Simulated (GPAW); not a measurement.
A run of GPAW 26.7.0 is set up as follows.

run.py

```python
from ase import Atoms
from ase.eos import EquationOfState
from ase.io import Trajectory
from ase.units import GPa
from ase.parallel import parprint
from gpaw import GPAW, PW

atoms = Atoms(['Ir', 'Co'],
              cell=[[1.3242119532, 0.7645341276, 4.1647751762],
                    [-1.3242119532, 0.7645341276, 4.1647751762],
                    [0.0, -1.5290682553, 4.1647751762]],
              scaled_positions=[[0.5, 0.5, 0.5],
                                [0.0, 0.0, 0.0]],
              pbc=True)
atoms.set_initial_magnetic_moments([0.6, 2.0])

traj = Trajectory('eos.traj', 'w')
volumes, energies = [], []
for x in [0.94, 0.96, 0.98, 1.0, 1.02, 1.04, 1.06]:
    a = atoms.copy()
    a.set_cell(atoms.cell * x**(1 / 3), scale_atoms=True)
    calc = GPAW(mode=PW(600),
                xc='MGGA_X_R2SCAN+MGGA_C_R2SCAN',
                kpts={'size': (8, 8, 8), 'gamma': True},
                occupations={'name': 'fermi-dirac', 'width': 0.05},
                nbands=24,
                convergence={'density': 1e-05, 'energy': 1e-05},
                maxiter=150,
                txt=f'eos-{x:.2f}.txt')
    a.calc = calc
    energies.append(a.get_potential_energy(force_consistent=True))
    volumes.append(a.get_volume())
    p = -a.get_stress()[:3].mean() / GPa
    calc.write(f'eos-{x:.2f}.gpw')
    traj.write(a)
    parprint(f'{x:.2f} {volumes[-1]:10.4f} A^3 {energies[-1]:14.6f} eV {p:9.3f} GPa', flush=True)

v0, e0, B = EquationOfState(volumes, energies, eos='birchmurnaghan').fit()
parprint(f'V0 = {v0:.4f} A^3, E0 = {e0:.6f} eV, B0 = {B / GPa:.2f} GPa')
```

Potentials or basis: GPAW PAW data sets (gpaw-data 1.2.1), pw.

Launch:

```bash
$ OMP_NUM_THREADS=1 mpirun -n 4 gpaw python run.py
```

Question: Predict the equilibrium volume.

Answer: 12.96 Å³/atom (rough: see the caveat).

Question: Estimate the bulk modulus at fixed shape and positions.

Answer: 256 GPa (rough).

Energy against volume, from the lowest point:
| volume (Å³/atom) | energy (meV/atom) |
| --- | --- |
| 11.890 | 80.95 |
| 12.143 | 45.40 |
| 12.396 | 20.71 |
| 12.649 | 5.81 |
| 12.902 | 0.00 |
| 13.155 | 2.27 |
| 13.408 | 11.65 |

Caveat: the cell was scaled at fixed shape and fractional positions, which overstates the stiffness of a crystal with free parameters, most of all of layers and chains; the PAW data sets were made with another functional, which shifts forces and pressure a little; the program warned that so skewed a cell can give wrong results. Spin-orbit coupling is left out, which matters for the levels of Ir.

Run time: the r2SCAN equation of state behind this (2 atoms in its input) took 20 min on 4 MPI ranks of Arm Neoverse V2. The host was shared with other jobs.
